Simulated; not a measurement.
# C2H4BFSi: single points with varied inputs

How do the results and run time of C2H4BFSi respond when the settings are drawn wide?

Program: an electronic-structure code, Gaussian basis. Level of theory: the settings change from run to run. These are calculated values, not measurements.

## Step 1: The relaxed structure

The geometry comes from an earlier relaxation with PBE0-D4 in a triple-zeta def2 set; it is a stationary point, not always the lowest conformer.

SMILES `FC1=CB[SiH2]1`, 9 atoms, charge 0, spin multiplicity 1.

Atoms are counted from 1 here; the program's logs count them from 0.

Bond lengths: F1–C2 1.321 Å, C2–C3 1.360 Å, C2–Si5 1.894 Å, C3–B4 1.527 Å, C3–H6 1.088 Å, B4–Si5 2.016 Å, B4–H7 1.190 Å, Si5–H8 1.489 Å, Si5–H9 1.489 Å. Angles: F1–C2–C3 124.7°, F1–C2–Si5 135.3°, C3–C2–Si5 100.0°, C2–C3–B4 101.1°, C2–C3–H6 125.1°, B4–C3–H6 133.8°, C3–B4–Si5 89.4°, C3–B4–H7 129.9°, Si5–B4–H7 140.7°, C2–Si5–B4 69.5°, C2–Si5–H8 114.3°, C2–Si5–H9 114.2°, B4–Si5–H8 122.6°, B4–Si5–H9 122.6°, H8–Si5–H9 107.9°.

## Step 2: PBEsol/def2-SVPD

Options: D4 dispersion.

in.yaml

```yaml
crystal:
  periodic: [false, false, false]
  atoms:
    - {symbol: F, position_ang: [0.444763, -0.482462, 2.263570]}
    - {symbol: C, position_ang: [0.257986, -0.225362, 0.981442]}
    - {symbol: C, position_ang: [1.228196, -0.283506, 0.030117]}
    - {symbol: B, position_ang: [0.439338, 0.100624, -1.219070]}
    - {symbol: Si, position_ang: [-1.219643, 0.285852, -0.087936]}
    - {symbol: H, position_ang: [2.267767, -0.546837, 0.212929]}
    - {symbol: H, position_ang: [0.800089, 0.205950, -2.348444]}
    - {symbol: H, position_ang: [-2.326859, -0.709210, -0.118085]}
    - {symbol: H, position_ang: [-1.803138, 1.608551, 0.268378]}
basis:
  gaussian: {orbitals: def2-SVPD}
hamiltonian: {xc: {name: PBEsol}, dispersion: d4}
output: {forces: true}
```

On the command line:

```bash
dft run in.yaml --threads 2 --pin off --events-out ev --progress --plain --max-ram 4352MiB
```

Log, cut to the lines that bear on the results:

```text
Functional definition: PBEsol
  name "PBEsol"
  cite "Perdew et al., Phys. Rev. Lett. 100, 136406 (2008) doi:10.1103/PhysRevLett.100.136406"
  cite "Perdew, Burke & Ernzerhof, Phys. Rev. Lett. 77, 3865 (1996) doi:10.1103/PhysRevLett.77.3865"
  parent pbesol
[...]
1166 factors; their error is unknown
[...]
mean field -13356.04458201 eV, -490.8255853368 hartree, gradient 5.2e-5 eV, S^2 0.000000; 0 other end points of the search recorded, 0 dependent functions left out
[...]
reference -13356.04462929 eV, -490.8255870742 hartree; 22, 22 occupied and 117, 117 virtual orbitals, 1166 factors
Total energy: -13356.10694877 eV, -490.8278772728 hartree
Atom 0 at     0.444763    -0.482462     2.263570 Å, force     0.032593    -0.072634     0.387788 eV/Å
Atom 1 at     0.257986    -0.225362     0.981442 Å, force    -0.407020     0.031194     0.362066 eV/Å
Atom 2 at     1.228196    -0.283506     0.030117 Å, force     0.228128     0.030225    -0.486149 eV/Å
Atom 3 at     0.439338     0.100624    -1.219070 Å, force    -0.143536    -0.006046     0.232926 eV/Å
Atom 4 at    -1.219643     0.285852    -0.087936 Å, force    -0.094306     0.051757    -0.185894 eV/Å
Atom 5 at     2.267767    -0.546837     0.212929 Å, force     0.626451    -0.158086     0.105658 eV/Å
Atom 6 at     0.800089     0.205950    -2.348444 Å, force     0.135799     0.052968    -0.504964 eV/Å
Atom 7 at    -2.326859    -0.709210    -0.118085 Å, force    -0.251937    -0.243311    -0.002042 eV/Å
Atom 8 at    -1.803138     1.608551     0.268378 Å, force    -0.126172     0.313932     0.090611 eV/Å
Dipole moment:     0.063202    -0.007401    -0.039497 e Å
```

Wall time 2.5 s (2 threads of Arm Neoverse V1, shared host).

Largest force 0.655 eV/Å, dipole 0.36 D.

## Step 3: SPW92/def2-TZVP

Options: charge -1, multiplicity 2, atoms shaken by 0.03 Å, finite nuclei.

in.yaml

```yaml
crystal:
  periodic: [false, false, false]
  atoms:
    - {symbol: F, position_ang: [0.459945, -0.522638, 2.264085]}
    - {symbol: C, position_ang: [0.290817, -0.207552, 0.978536]}
    - {symbol: C, position_ang: [1.214722, -0.333176, -0.033986]}
    - {symbol: B, position_ang: [0.410932, 0.134508, -1.205789]}
    - {symbol: Si, position_ang: [-1.234359, 0.255820, -0.082890]}
    - {symbol: H, position_ang: [2.255855, -0.503695, 0.215071]}
    - {symbol: H, position_ang: [0.854389, 0.191666, -2.353690]}
    - {symbol: H, position_ang: [-2.321172, -0.763404, -0.144388]}
    - {symbol: H, position_ang: [-1.860316, 1.510729, 0.264216]}
basis:
  gaussian: {orbitals: def2-TZVP, nuclear_model: gaussian}
total_charge: -1
magnetization: {spin_polarized: true, initial_magnetization: 1}
hamiltonian: {xc: {name: SPW92}}
```

Same command.

Log:

```text
Functional definition: SPW92
  name "SPW92"
  cite "Dirac, Proc. Camb. Phil. Soc. 26, 376 (1930) doi:10.1017/S0305004100016108"
  cite "Slater, Phys. Rev. 81, 385 (1951) doi:10.1103/PhysRev.81.385"
  cite "Perdew & Wang, Phys. Rev. B 45, 13244 (1992) doi:10.1103/PhysRevB.45.13244"
  exchange = slater_x
  correlation = pw_c
1113 factors; their error is unknown
mean field evaluation 1: about -13316.7838 eV, gradient 6.1e1 eV
mean field evaluation 2: about -13185.9569 eV, gradient 1.5e2 eV
mean field evaluation 4: about -13329.3412 eV, gradient 3.2e1 eV
mean field evaluation 8: about -13334.5019 eV, gradient 3.6e-1 eV
mean field evaluation 16: about -13334.4777 eV, gradient 9.3e-4 eV
mean field -13334.47765365 eV, -490.0330153380 hartree, gradient 2.1e-5 eV, S^2 0.754766; 2 other end points of the search recorded, 0 dependent functions left out
reference -13334.47769289 eV, -490.0330167801 hartree; 23, 22 occupied and 162, 163 virtual orbitals, 1113 factors
Total energy: -13334.47769289 eV, -490.0330167801 hartree
```

Run time: 3.1 s. Hardware: 2 threads of Arm Neoverse V1, shared host.

⟨S²⟩ 0.755.

## Step 4: HF/cc-pVTZ-DK

This run has atoms shaken by 0.15 Å, a grid of angular degree 23, the search for lower states set to light.

in.yaml

```yaml
crystal:
  periodic: [false, false, false]
  atoms:
    - {symbol: F, position_ang: [0.380399, -0.278453, 2.290800]}
    - {symbol: C, position_ang: [0.163485, -0.177232, 0.980530]}
    - {symbol: C, position_ang: [1.252570, -0.064384, -0.008137]}
    - {symbol: B, position_ang: [0.356833, -0.127618, -0.957904]}
    - {symbol: Si, position_ang: [-1.312431, 0.286035, -0.211140]}
    - {symbol: H, position_ang: [2.076733, -0.702771, 0.303730]}
    - {symbol: H, position_ang: [0.794233, -0.188513, -2.227116]}
    - {symbol: H, position_ang: [-2.095746, -0.518086, -0.183504]}
    - {symbol: H, position_ang: [-2.043857, 1.767244, 0.224893]}
basis:
  gaussian: {orbitals: cc-pVTZ-DK, final_grid: {core_spheres: 8, valence_spheres: 7, degree: 23}}
hamiltonian: {xc: {name: HF}}
scf: {lower_state_search: light}
```

Launched as before.

Log:

```text
Functional definition: HF
  name "HF"
  cite "Fock, Z. Phys. 61, 126 (1930) doi:10.1007/BF01340294"
  parent pbe
  exchange = exact_x
  correlation = 0
1471 factors; their error is unknown
mean field evaluation 1: about -13374.5943 eV, gradient 3.7e1 eV
mean field evaluation 2: about -13377.3820 eV, gradient 2.1e1 eV
mean field evaluation 4: about -13378.4661 eV, gradient 1.6e0 eV
mean field evaluation 8: about -13378.4751 eV, gradient 5.4e-2 eV
mean field -13378.71360385 eV, -491.6586565237 hartree, gradient 2.3e-5 eV, S^2 0.000000; 0 other end points of the search recorded, 0 dependent functions left out
reference -13378.71360385 eV, -491.6586565237 hartree; 22, 22 occupied and 188, 188 virtual orbitals, 1471 factors
Total energy: -13378.71360385 eV, -491.6586565237 hartree
Relativity: scalar
```

Run time: 1.6 s. Hardware: 2 threads of Arm Neoverse V1, shared host.

## Step 5: wB97X/ANO-RCC-VTZP

Options: a point charge of -1.00 e beside it, high accuracy.

in.yaml

```yaml
crystal:
  periodic: [false, false, false]
  atoms:
    - {symbol: F, position_ang: [0.444763, -0.482462, 2.263570]}
    - {symbol: C, position_ang: [0.257986, -0.225362, 0.981442]}
    - {symbol: C, position_ang: [1.228196, -0.283506, 0.030117]}
    - {symbol: B, position_ang: [0.439338, 0.100624, -1.219070]}
    - {symbol: Si, position_ang: [-1.219643, 0.285852, -0.087936]}
    - {symbol: H, position_ang: [2.267767, -0.546837, 0.212929]}
    - {symbol: H, position_ang: [0.800089, 0.205950, -2.348444]}
    - {symbol: H, position_ang: [-2.326859, -0.709210, -0.118085]}
    - {symbol: H, position_ang: [-1.803138, 1.608551, 0.268378]}
basis:
  gaussian: {orbitals: ANO-RCC-VTZP, point_charges: [{charge: -1.00, position_ang: [6.265, 0.226, 0.371]}]}
hamiltonian: {xc: {name: wB97X}}
accuracy: high
output: {forces: true}
```

Launched as before.

Log, cut to the lines that bear on the results:

```text
Functional definition: wB97X
  name "wB97X"
  cite "Chai & Head-Gordon, J. Chem. Phys. 128, 084106 (2008) doi:10.1063/1.2834918"
  cite "Becke, J. Chem. Phys. 107, 8554 (1997) doi:10.1063/1.475007"
[...]
  # The coefficients of nought are those of the uniform gas.
[...]
      + exact_x_lr(omega)
[...]
      + integral(e_c_pw_opposite_spin*poly(b97_u_opposite, 1, cos1, cos2, cos3, cos4))
3964 factors; integrals over basis functions are off by at most 3.6e-9 eV
627 factors; integrals over basis functions are off by at most 1.7e-9 eV
[...]
mean field -13429.46200286 eV, -493.5236257890 hartree, gradient 8.4e-8 eV, S^2 0.000000; 0 other end points of the search recorded, 0 dependent functions left out
[...]
reference -13429.46199740 eV, -493.5236255881 hartree; 22, 22 occupied and 188, 188 virtual orbitals, 3964 factors
Total energy: -13429.46199740 eV, -493.5236255881 hartree
Relativity: scalar
Atom 0 at     0.444763    -0.482462     2.263570 Å, force    -0.018939    -0.055170     0.304766 eV/Å
Atom 1 at     0.257986    -0.225362     0.981442 Å, force     0.075145     0.081431    -0.583354 eV/Å
Atom 2 at     1.228196    -0.283506     0.030117 Å, force    -0.052127    -0.093630     0.270543 eV/Å
Atom 3 at     0.439338     0.100624    -1.219070 Å, force    -0.035898     0.035185    -0.041550 eV/Å
Atom 4 at    -1.219643     0.285852    -0.087936 Å, force     0.236462    -0.033470     0.101522 eV/Å
Atom 5 at     2.267767    -0.546837     0.212929 Å, force    -0.008606     0.089411    -0.045380 eV/Å
Atom 6 at     0.800089     0.205950    -2.348444 Å, force    -0.025339    -0.009162     0.018611 eV/Å
Atom 7 at    -2.326859    -0.709210    -0.118085 Å, force    -0.037078     0.048876     0.001333 eV/Å
Atom 8 at    -1.803138     1.608551     0.268378 Å, force    -0.057578    -0.045256    -0.018902 eV/Å
Dipole moment:     0.299883    -0.007386    -0.095791 e Å
```

Run time: 6.3 min. Hardware: 2 threads of Arm Neoverse V1, shared host; peak memory 1.9 GiB.

Largest force 0.594 eV/Å, dipole 1.51 D.

## Step 6: r2SCAN/def2-SVPD

Set apart from the defaults: atoms shaken by 0.03 Å, a point charge of -1.00 e beside it, D4 dispersion.

in.yaml

```yaml
crystal:
  periodic: [false, false, false]
  atoms:
    - {symbol: F, position_ang: [0.369261, -0.500123, 2.241511]}
    - {symbol: C, position_ang: [0.287085, -0.237435, 0.999556]}
    - {symbol: C, position_ang: [1.274937, -0.309000, 0.001191]}
    - {symbol: B, position_ang: [0.451240, 0.111986, -1.221428]}
    - {symbol: Si, position_ang: [-1.175781, 0.318599, -0.107282]}
    - {symbol: H, position_ang: [2.228477, -0.538330, 0.139792]}
    - {symbol: H, position_ang: [0.793907, 0.130079, -2.356038]}
    - {symbol: H, position_ang: [-2.267072, -0.761814, -0.131639]}
    - {symbol: H, position_ang: [-1.811956, 1.598250, 0.313151]}
basis:
  gaussian: {orbitals: def2-SVPD, point_charges: [{charge: -1.00, position_ang: [6.718, -0.678, 0.917]}]}
hamiltonian: {xc: {name: r2SCAN}, dispersion: d4}
output: {forces: true}
```

The command is unchanged.

Log, cut to the lines that bear on the results:

```text
Functional definition: r2SCAN
  name "r2SCAN"
  cite "Furness, Kaplan, Ning, Perdew & Sun, J. Phys. Chem. Lett. 11, 8208 (2020) doi:10.1021/acs.jpclett.0c02405"
  cite "Furness, Kaplan, Ning, Perdew & Sun, J. Phys. Chem. Lett. 11, 9248 (2020) doi:10.1021/acs.jpclett.0c03077"
  parent r2scan
[...]
1166 factors; their error is unknown
[...]
mean field -13397.73990331 eV, -492.3578601323 hartree, gradient 1.7e-5 eV, S^2 0.000000; 0 other end points of the search recorded, 0 dependent functions left out
[...]
reference -13397.73991756 eV, -492.3578606559 hartree; 22, 22 occupied and 117, 117 virtual orbitals, 1166 factors
Total energy: -13397.78523650 eV, -492.3595260964 hartree
Atom 0 at     0.369261    -0.500123     2.241511 Å, force     0.619781    -0.610418     2.332880 eV/Å
Atom 1 at     0.287085    -0.237435     0.999556 Å, force    -0.033601     0.718268    -3.536810 eV/Å
Atom 2 at     1.274937    -0.309000     0.001191 Å, force    -5.428287     1.407345     0.501733 eV/Å
Atom 3 at     0.451240     0.111986    -1.221428 Å, force     0.465330    -0.288797     0.023554 eV/Å
Atom 4 at    -1.175781     0.318599    -0.107282 Å, force    -0.591047    -0.719955     0.509220 eV/Å
Atom 5 at     2.228477    -0.538330     0.139792 Å, force     4.789318    -1.287668     0.667788 eV/Å
Atom 6 at     0.793907     0.130079    -2.356038 Å, force     0.084592     0.145740    -0.399395 eV/Å
Atom 7 at    -2.267072    -0.761814    -0.131639 Å, force     0.240276     0.477876    -0.048430 eV/Å
Atom 8 at    -1.811956     1.598250     0.313151 Å, force    -0.091086     0.156168    -0.042745 eV/Å
Dipole moment:     0.319750    -0.015003     0.053373 e Å
```

Run time: 5.5 s. Hardware: 2 threads of Arm Neoverse V1, shared host.

Largest force 5.630 eV/Å, dipole 1.56 D.

(Part 1 of 2 ends here.)
